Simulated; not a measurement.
# Bi⁴⁺ in [Xe] 4f14 5d10 6s1: an all-electron calculation

What are the levels of the bismuth ion Bi4+, how large are its shells, and how does its energy divide?

Program: a radial shooting solver on a logarithmic mesh, Libxc functionals. Level of theory: scalar-relativistic Kohn-Sham, r2SCAN, spin-polarised, spherical densities, finite nucleus; open shells are filled with parallel spins first. These are calculated values, not measurements, unless marked.

### Step 1. Starting point

```
element            : bismuth (Z = 83)
charge             : +4
electrons          : 79
configuration      : [Xe] 4f14 5d10 6s1
nuclear rms radius : 5.5211 fm
```

Outer shells as boxes (Hund's rule):

Bi⁴⁺
```
[Xe] core
4f [↑↓][↑↓][↑↓][↑↓][↑↓][↑↓][↑↓]
5d [↑↓][↑↓][↑↓][↑↓][↑↓]
6s [↑ ]
```

### Step 2. The run

Input:

```text
Z 83
configuration [Xe] 4f14 5d10 6s1
relativity scalar-relativistic
functional r2scan,r2scan
spin polarised
nucleus finite rms 5.5211 fm
c 137.035999084
```

The run is started by

```
python run_ks.py task.json out
```

This one command runs every case of the session in turn.

**Question.** What will this run give?

**Answer**, as computed:

| quantity | value |
| --- | --- |
| total energy | -21523.4536 hartree |
| exchange-correlation share of it | 1.83 % |
| −T/E | 1.1335 |
| highest occupied level | 6s up, -51.623 eV |
| most extended occupied level | 6s up, <r> = 1.94 bohr |
| radius at density 0.001 e/bohr³ | 3.18 bohr |
| maxima of the radial density | 4 |
| ionisation energy, NIST | 54.86 (exp.) eV |

The radial density shows 4 maxima for 6 occupied principal shells; where shells overlap, one shows as a shoulder or not at all. Relativity lifts −T/E to 1.133. The top level binds by 51.623 eV, 94 % of the NIST ionisation energy of 54.86 eV. 

**Sources of the measured values.**

From NIST: ionisation energy of Bi⁴⁺ 54.856 ± 0.025 eV.

The run behind this took 0.33 s on one thread of Arm Neoverse N1. The host was shared with other jobs, which can slow a run.
